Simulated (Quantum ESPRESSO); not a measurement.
Crystal: TiTeSe.

```
CELL_PARAMETERS angstrom
3.68513 0.00000 0.00000
-1.84256 3.19141 0.00000
0.00000 0.00000 6.63475
ATOMIC_POSITIONS crystal
Te 0.66667 0.33333 0.25167
Se 0.33333 0.66667 0.76962
Ti 0.00000 0.00000 0.97872
```

The cell comes from a database or a generator and needn't be the stable form of this composition.

* Program: Quantum ESPRESSO 7.5
* Task: single point
* Functional: PBE
* Potentials or basis: SSSP 1.3 efficiency PBE
* Cutoff: 748 eV
* Density cutoff: 5987 eV
* k mesh: 8 × 8 × 4
* Occupations: fermi-dirac, width 0.05 eV
* Spin: no spin polarisation

On this cell: pressure 0.4 GPa; largest force 0.196 eV/Å; band gap on the k mesh none (metal or under the smearing width).

The same run follows on a disturbed copy (atoms moved at random, drawn with an rms of 0.05 Å):

```
Te Se Ti
1.0
     3.68513    0.00000    0.00000
    -1.84256    3.19141    0.00000
     0.00000    0.00000    6.63475
Te Se Ti
1 1 1
Cartesian
  1.8613 1.0821 1.6462
  0.0069 2.0533 5.0594
  0.0641 -0.0014 6.5181
```

Problem. What changes?

Solution. The energy (extrapolated to zero smearing) moves by +13.2 meV/atom; pressure 0.2 GPa; largest force 0.767 eV/Å; band gap on the k mesh none (metal or under the smearing width).

Forces in eV/Å, atoms in the order of the input:
```
Te   0.066 -0.159  0.495
Se   0.116  0.293  0.239
Ti  -0.183 -0.134 -0.733
```

Stress tensor (GPa, compression positive):
```
-0.73 -0.02 -0.09
-0.02  0.12 -1.39
-0.09 -1.39  1.31
```

Time and hardware: of two timed runs behind this (PBE single point; inputs of 3 atoms), the shorter needed 56 s of wall time and the longer 2.8 min, on one thread of Arm Neoverse V2. Launch command: `OMP_NUM_THREADS=1 pw.x -in pw.in > pw.out`. The hosts were shared, so the times are rough.
